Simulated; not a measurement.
**C3H9InO2: one molecule under many settings**

How do the results and run time of C3H9InO2 respond when the settings are drawn wide?

Method: the settings change from run to run; program: unnamed code, Gaussian basis.

**1. The molecule**

The geometry comes from an earlier relaxation with PBE0-D4 in a triple-zeta def2 set; it is a stationary point, not always the lowest conformer. In takes a core potential in def2 sets; no spin-orbit term is included.

SMILES `C[O][In]([CH3])[O]C`, 15 atoms, charge 0, spin multiplicity 1.

Atoms are counted from 1 here; the program's logs count them from 0.

Bond lengths: C1–O2 1.400 Å, C1–H7 1.096 Å, C1–H8 1.099 Å, C1–H9 1.098 Å, O2–In3 1.987 Å, In3–C4 2.122 Å, In3–O5 1.987 Å, C4–H10 1.089 Å, C4–H11 1.089 Å, C4–H12 1.090 Å, O5–C6 1.400 Å, C6–H13 1.098 Å, C6–H14 1.099 Å, C6–H15 1.096 Å. Angles: O2–C1–H7 108.7°, O2–C1–H8 112.6°, O2–C1–H9 113.2°, H7–C1–H8 107.3°, H7–C1–H9 107.3°, H8–C1–H9 107.5°, C1–O2–In3 126.7°, O2–In3–C4 122.2°, O2–In3–O5 115.3°, C4–In3–O5 122.5°, In3–C4–H10 109.4°, In3–C4–H11 109.6°, In3–C4–H12 109.3°, H10–C4–H11 110.0°, H10–C4–H12 108.9°, H11–C4–H12 109.7°, In3–O5–C6 126.6°, O5–C6–H13 113.2° and more.

**2. B97/def2-TZVPD**

This run has coordinates scaled by 0.92, the search for lower states set to off.

The input, in.yaml:

```yaml
crystal:
  periodic: [false, false, false]
  atoms:
    - {symbol: C, position_ang: [-2.119577, -0.082990, 0.241673]}
    - {symbol: O, position_ang: [-1.184741, -0.968028, 0.217253]}
    - {symbol: In, position_ang: [0.602679, -0.663766, -0.018230]}
    - {symbol: C, position_ang: [1.907319, -2.114949, -0.060259]}
    - {symbol: O, position_ang: [1.077610, 1.090963, -0.211454]}
    - {symbol: C, position_ang: [0.288846, 2.108334, -0.182683]}
    - {symbol: H, position_ang: [-2.983227, -0.531705, 0.506838]}
    - {symbol: H, position_ang: [-2.269583, 0.348540, -0.659992]}
    - {symbol: H, position_ang: [-1.948788, 0.657542, 0.907521]}
    - {symbol: H, position_ang: [2.627905, -1.934249, 0.612618]}
    - {symbol: H, position_ang: [1.452009, -2.981549, 0.150998]}
    - {symbol: H, position_ang: [2.319878, -2.163164, -0.972762]}
    - {symbol: H, position_ang: [-0.485561, 2.029920, -0.826938]}
    - {symbol: H, position_ang: [-0.097159, 2.274179, 0.736725]}
    - {symbol: H, position_ang: [0.812380, 2.930924, -0.441306]}
basis:
  gaussian: {orbitals: def2-TZVPD}
hamiltonian: {xc: {name: B97}}
scf: {lower_state_search: off}
output: {forces: true}
```

The run is started by

```sh
$ dft run in.yaml --threads 2 --pin off --events-out ev --progress --plain --max-ram 32768MiB --backend cuda --devices 0, --max-vram 18GiB
```

What it wrote (excerpt; [...] marks lines left out):

```text
Functional definition: B97
  name "B97"
  cite "Becke, J. Chem. Phys. 107, 8554 (1997) doi:10.1063/1.475007"
[...]
      + integral(e_c_pw_opposite_spin*poly(b97_u_opposite, cos0, cos1, cos2))
[...]
1855 factors; their error is unknown
[...]
mean field -12523.72167746 eV, -460.2382827633 hartree, gradient 3.5e-6 eV, S^2 0.000000; 0 other end points of the search recorded, 0 dependent functions left out
[...]
reference -12523.72171651 eV, -460.2382841984 hartree; 32, 32 occupied and 296, 296 virtual orbitals, 1855 factors
Total energy: -12523.72171651 eV, -460.2382841984 hartree
Atom 0 at    -2.119577    -0.082990     0.241673 Å, force    -1.536417     0.952439     0.100175 eV/Å
Atom 1 at    -1.184741    -0.968028     0.217253 Å, force     0.116742    -4.781562     0.425707 eV/Å
Atom 2 at     0.602679    -0.663766    -0.018230 Å, force     1.696552    -1.853157    -0.057832 eV/Å
Atom 3 at     1.907319    -2.114949    -0.060259 Å, force    -0.311454     0.247415     0.042929 eV/Å
Atom 4 at     1.077610     1.090963    -0.211454 Å, force     4.738057    -0.566513    -0.571840 eV/Å
Atom 5 at     0.288846     2.108334    -0.182683 Å, force    -0.797161     1.624314    -0.025927 eV/Å
Atom 6 at    -2.983227    -0.531705     0.506838 Å, force    -3.576037    -1.409446     1.009069 eV/Å
Atom 7 at    -2.269583     0.348540    -0.659992 Å, force    -0.781442     1.774725    -3.366072 eV/Å
Atom 8 at    -1.948788     0.657542     0.907521 Å, force     0.420515     2.919416     2.504791 eV/Å
Atom 9 at     2.627905    -1.934249     0.612618 Å, force     2.852539     0.570751     2.542118 eV/Å
Atom 10 at     1.452009    -2.981549     0.150998 Å, force    -1.620163    -3.424933     0.797767 eV/Å
Atom 11 at     2.319878    -2.163164    -0.972762 Å, force     1.680179    -0.295436    -3.462997 eV/Å
Atom 12 at    -0.485561     2.029920    -0.826938 Å, force    -3.022345    -0.061126    -2.413381 eV/Å
Atom 13 at    -0.097159     2.274179     0.736725 Å, force    -1.581788     0.856917     3.440937 eV/Å
Atom 14 at     0.812380     2.930924    -0.441306 Å, force     1.722223     3.446195    -0.965445 eV/Å
Dipole moment:     0.097191    -0.103328    -0.004577 e Å
Checks for a lower state left out: stability, starts, cluster_reference, orbital_swaps, neighbouring_geometries, increment
```

Run time: 7 s. Hardware: 1 × H100 (card shared with other runs) with 2 threads of AMD EPYC 7R13, shared host; peak host memory 0.95 GiB.

Largest force 4.806 eV/Å, dipole 0.68 D.

**3. B2PLYP/def2-TZVPD**

Set apart from the defaults: coordinates scaled by 1.12, density fitting with def2-universal-jkfit, a grid of angular degree 23.

The input, in.yaml:

```yaml
crystal:
  periodic: [false, false, false]
  atoms:
    - {symbol: C, position_ang: [-2.580355, -0.101032, 0.294211]}
    - {symbol: O, position_ang: [-1.442293, -1.178469, 0.264482]}
    - {symbol: In, position_ang: [0.733696, -0.808063, -0.022194]}
    - {symbol: C, position_ang: [2.321953, -2.574721, -0.073359]}
    - {symbol: O, position_ang: [1.311873, 1.328129, -0.257422]}
    - {symbol: C, position_ang: [0.351639, 2.566668, -0.222397]}
    - {symbol: H, position_ang: [-3.631755, -0.647293, 0.617021]}
    - {symbol: H, position_ang: [-2.762970, 0.424309, -0.803469]}
    - {symbol: H, position_ang: [-2.372438, 0.800485, 1.104808]}
    - {symbol: H, position_ang: [3.199189, -2.354738, 0.745795]}
    - {symbol: H, position_ang: [1.767663, -3.629712, 0.183824]}
    - {symbol: H, position_ang: [2.824200, -2.633417, -1.184233]}
    - {symbol: H, position_ang: [-0.591117, 2.471207, -1.006707]}
    - {symbol: H, position_ang: [-0.118281, 2.768565, 0.896882]}
    - {symbol: H, position_ang: [0.988984, 3.568081, -0.537242]}
basis:
  gaussian: {orbitals: def2-TZVPD, fitting: {mean_field: def2-universal-jkfit}, final_grid: {core_spheres: 8, valence_spheres: 7, degree: 23}}
hamiltonian: {xc: {name: B2PLYP}}
```

Same command.

What it wrote (excerpt; [...] marks lines left out):

```text
Functional definition: B2PLYP
  name "B2PLYP"
  cite "Grimme, J. Chem. Phys. 124, 034108 (2006) doi:10.1063/1.2148954"
  cite "Becke, Phys. Rev. A 38, 3098 (1988) doi:10.1103/PhysRevA.38.3098"
  cite "Lee, Yang & Parr, Phys. Rev. B 37, 785 (1988) doi:10.1103/PhysRevB.37.785"
[...]
759 factors; integrals over basis functions are off by at most 8.8e-1 eV
[...]
mean field -12501.40761128 eV, -459.4182559563 hartree, gradient 4.9e-6 eV, S^2 0.000000; 0 other end points of the search recorded, 0 dependent functions left out
9 core orbitals not correlated: weight in the atoms' cores, before any rotation towards them, 1.000 or more for the frozen orbitals, at most 0.000 for the correlated occupied ones
reference -12501.40780086 eV, -459.4182629229 hartree; 23, 23 occupied and 296, 296 virtual orbitals, 759 factors
second order -44.45760991 eV of doubles, -0.00000000 eV of singles
Total energy: -12513.41135553 eV, -459.8593854209 hartree
```

Run time: 7 s. Hardware: 1 × H100 (card shared with other runs) with 2 threads of AMD EPYC 7R13, shared host; peak host memory 1.1 GiB.

**4. CCSD/def2-TZVP**

Set apart from the defaults: atoms shaken by 0.15 Å, correlated electrons set to all.

The input, in.yaml:

```yaml
crystal:
  periodic: [false, false, false]
  atoms:
    - {symbol: C, position_ang: [-2.401394, -0.104401, 0.234126]}
    - {symbol: O, position_ang: [-1.374456, -1.003386, 0.416533]}
    - {symbol: In, position_ang: [0.829698, -0.591446, -0.091292]}
    - {symbol: C, position_ang: [2.082724, -2.126213, 0.120549]}
    - {symbol: O, position_ang: [1.079076, 1.112043, -0.000604]}
    - {symbol: C, position_ang: [0.201325, 2.305618, -0.135782]}
    - {symbol: H, position_ang: [-3.239422, -0.667092, 0.772503]}
    - {symbol: H, position_ang: [-2.301654, 0.408431, -0.736973]}
    - {symbol: H, position_ang: [-2.105428, 0.790500, 0.810000]}
    - {symbol: H, position_ang: [3.059952, -2.218222, 0.432290]}
    - {symbol: H, position_ang: [1.658149, -3.265643, -0.160696]}
    - {symbol: H, position_ang: [2.527419, -2.184042, -1.202802]}
    - {symbol: H, position_ang: [-0.527061, 2.007458, -1.056761]}
    - {symbol: H, position_ang: [0.006616, 2.534594, 0.836210]}
    - {symbol: H, position_ang: [1.051463, 3.406632, -0.492804]}
basis:
  gaussian: {orbitals: def2-TZVP}
hamiltonian: {xc: {name: HF}}
correlation: {method: ccsd, electrons: all}
```

The command is unchanged.

What it wrote (excerpt; [...] marks lines left out):

```text
Functional definition: HF
  name "HF"
  cite "Fock, Z. Phys. 61, 126 (1930) doi:10.1007/BF01340294"
  parent pbe
[...]
1952 factors; integrals over basis functions are off by at most 1.2e-3 eV
[...]
mean field -12452.93722497 eV, -457.6370021136 hartree, gradient 1.8e-6 eV, S^2 0.000000; 0 other end points of the search recorded, 0 dependent functions left out
reference -12452.93722497 eV, -457.6370021136 hartree; 32, 32 occupied and 227, 227 virtual orbitals, 1952 factors
second order -39.53526321 eV of doubles, -0.00000000 eV of singles
cycle   1  -39.14648967 eV  change    3.9e-1 eV  update   1.7e-1
[...]
cycle  12  -40.50897039 eV  change   -3.3e-5 eV  update   3.8e-5
Total energy: -12493.44619536 eV, -459.1256793175 hartree
```

Wall time 8 s (1 × H100 (card shared with other runs) with 2 threads of AMD EPYC 7R13, shared host).

T1 0.016.

**5. r2SCAN/def2-TZVP**

Options: charge +1, multiplicity 2.

The input, in.yaml:

```yaml
crystal:
  periodic: [false, false, false]
  atoms:
    - {symbol: C, position_ang: [-2.303888, -0.090207, 0.262688]}
    - {symbol: O, position_ang: [-1.287762, -1.052204, 0.236145]}
    - {symbol: In, position_ang: [0.655086, -0.721485, -0.019816]}
    - {symbol: C, position_ang: [2.073173, -2.298858, -0.065499]}
    - {symbol: O, position_ang: [1.171315, 1.185829, -0.229841]}
    - {symbol: C, position_ang: [0.313963, 2.291667, -0.198569]}
    - {symbol: H, position_ang: [-3.242638, -0.577940, 0.550911]}
    - {symbol: H, position_ang: [-2.466938, 0.378847, -0.717383]}
    - {symbol: H, position_ang: [-2.118248, 0.714719, 0.986436]}
    - {symbol: H, position_ang: [2.856419, -2.102445, 0.665889]}
    - {symbol: H, position_ang: [1.578271, -3.240814, 0.164128]}
    - {symbol: H, position_ang: [2.521607, -2.351265, -1.057350]}
    - {symbol: H, position_ang: [-0.527783, 2.206435, -0.898846]}
    - {symbol: H, position_ang: [-0.105608, 2.471933, 0.800788]}
    - {symbol: H, position_ang: [0.883022, 3.185787, -0.479680]}
basis:
  gaussian: {orbitals: def2-TZVP}
total_charge: 1
magnetization: {spin_polarized: true, initial_magnetization: 1}
hamiltonian: {xc: {name: r2SCAN}}
output: {forces: true}
```

The run is started by

```sh
$ dft run in.yaml --threads 2 --pin off --events-out ev --progress --plain --max-ram 32768MiB --backend cpu
```

What it wrote (excerpt; [...] marks lines left out):

```text
Functional definition: r2SCAN
  name "r2SCAN"
  cite "Furness, Kaplan, Ning, Perdew & Sun, J. Phys. Chem. Lett. 11, 8208 (2020) doi:10.1021/acs.jpclett.0c02405"
  cite "Furness, Kaplan, Ning, Perdew & Sun, J. Phys. Chem. Lett. 11, 9248 (2020) doi:10.1021/acs.jpclett.0c03077"
  parent r2scan
[...]
1626 factors; their error is unknown
[...]
mean field -12518.04671133 eV, -460.0297316046 hartree, gradient 5.4e-9 eV, S^2 0.760293; 8 other end points of the search recorded, 0 dependent functions left out
[...]
reference -12518.04673171 eV, -460.0297323534 hartree; 32, 31 occupied and 227, 228 virtual orbitals, 1626 factors
Total energy: -12518.04673171 eV, -460.0297323534 hartree
Atom 0 at    -2.303888    -0.090207     0.262688 Å, force    -0.732111    -0.650849     0.440674 eV/Å
Atom 1 at    -1.287762    -1.052204     0.236145 Å, force    -1.085620     0.556403     0.029798 eV/Å
[...]
Atom 5 at     0.313963     2.291667    -0.198569 Å, force     0.615997     0.604690    -0.617443 eV/Å
Atom 6 at    -3.242638    -0.577940     0.550911 Å, force     0.119816    -0.001933    -0.093974 eV/Å
Atom 7 at    -2.466938     0.378847    -0.717383 Å, force     0.231259     0.114624    -0.193023 eV/Å
Atom 8 at    -2.118248     0.714719     0.986436 Å, force     0.293976     0.157633    -0.042823 eV/Å
Atom 9 at     2.856419    -2.102445     0.665889 Å, force    -0.059956     0.100736     0.031521 eV/Å
Atom 10 at     1.578271    -3.240814     0.164128 Å, force    -0.097850     0.065340     0.010648 eV/Å
Atom 11 at     2.521607    -2.351265    -1.057350 Å, force    -0.071787     0.092639    -0.035313 eV/Å
Atom 12 at    -0.527783     2.206435    -0.898846 Å, force    -0.168015    -0.272834     0.074550 eV/Å
Atom 13 at    -0.105608     2.471933     0.800788 Å, force    -0.096317    -0.196475     0.224828 eV/Å
Atom 14 at     0.883022     3.185787    -0.479680 Å, force     0.014782    -0.104253     0.147773 eV/Å
Dipole moment:    -0.384248     0.431722     0.011849 e Å
```

Run time: 2.7 min. Hardware: 2 threads of AMD EPYC 7R13, shared host; peak memory 1.1 GiB.

Largest force 1.994 eV/Å, ⟨S²⟩ 0.760.

[end of part 1 of 2]
